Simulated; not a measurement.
A first try at a frozen displacement of one atom of Sr2ZnBi2, space group P-6m2, using the Python package of the program (0.2.0).

`push_sr2znbi2.py`:
```python
"""Energy and force of Sr2ZnBi2 as one atom is pushed off its site."""

import dft as az
import numpy as np

structure = (
    az.Lattice.of((4.836663, 0.0, 0.0), (-2.418331, 4.188673, 0.0), (0.0, 0.0, 8.837193))
    .atom("Sr", (1 / 3, 2 / 3, 0.715859))
    .atom("Sr", (1 / 3, 2 / 3, 0.284141))
    .atom("Zn", (0.0, 0.0, 0.0))
    .atom("Bi", (0.0, 0.0, 0.5))
    .atom("Bi", (2 / 3, 1 / 3, 0.0))
)

inverse = np.linalg.inv(np.array(structure.lattice.vectors))
home = np.array(structure.sites[2].position)
values = np.linspace(-0.02, 0.02, 5)
energies, pulls = [], []
for shift in values:
    moved = structure.move(2, to=home + shift * inverse[1])
    model = (
        moved.calculation()
        .kpoints(spacing=0.26)  # the mesh must be finer for metals
        .pseudopotentials("paw")
        .basis(550)  # cutoff of the orbital basis
        .functional("pbesol")
        .occupations(az.OccupationsMethod.GAUSSIAN)  # smearing steadies the SCF of a metal
        .forces()  # minus the gradient of the free energy
    )
    data = model.run(threads=1, pin="off").report
    energies.append(data["etot"])
    pulls.append(data["forces_ev_ang"][2][1])

# the force is minus the slope of the free energy
print("shift (A)   dE (eV)   force along y (eV/A)")
for shift, e, f in zip(values, energies, pulls):
    print(f"{shift:8.3f} {e - energies[2]:10.5f} {f:12.4f}")
print(f"stiffness from energies {2 * np.polyfit(values, energies, 2)[0]:.3f}, from forces {-np.polyfit(values, pulls, 1)[0]:.3f} eV/A^2")
```

```console
$ python push_sr2znbi2.py
Traceback (most recent call last):
  File "push_sr2znbi2.py", line 31, in <module>
    energies.append(data["etot"])
                    ~~~~^^^^^^^^
KeyError: 'etot'
$ echo $?
1
```

What is wrong, and how is it mended?

The fault: the report has no such key (the free energy stands under free_energy_ev). The correction:

```diff
--- before
+++ after
@@ -30,3 +30,3 @@
     data = model.run(threads=1, pin="off").report
-    energies.append(data["etot"])
+    energies.append(data["free_energy_ev"])
     pulls.append(data["forces_ev_ang"][2][1])
```

With that change:

`python push_sr2znbi2.py` gives:
```text
shift (A)   dE (eV)   force along y (eV/A)
  -0.020    0.00062       0.0626
  -0.010    0.00015       0.0308
   0.000    0.00000       0.0000
   0.010    0.00015      -0.0299
   0.020    0.00059      -0.0588
stiffness from energies 3.036, from forces 3.036 eV/A^2
```

Notes:
- In a metal a curvature from energy changes of a few meV or less hangs on mesh and smearing, in size and even in sign.
- Spin-orbit coupling, which matters for elements this heavy, is left out.
- This cell is a computed structure, which may not be the phase found in nature.
- All periodic images of the atom move with it, so the curvature is one diagonal element of the zone-centre force constants and no normal mode; a positive value doesn't exclude soft modes in which several atoms move.
- Wall time of the script: 110 s on 1 thread of Arm Neoverse V1, with other jobs on the host, peak memory 0.6 GiB.
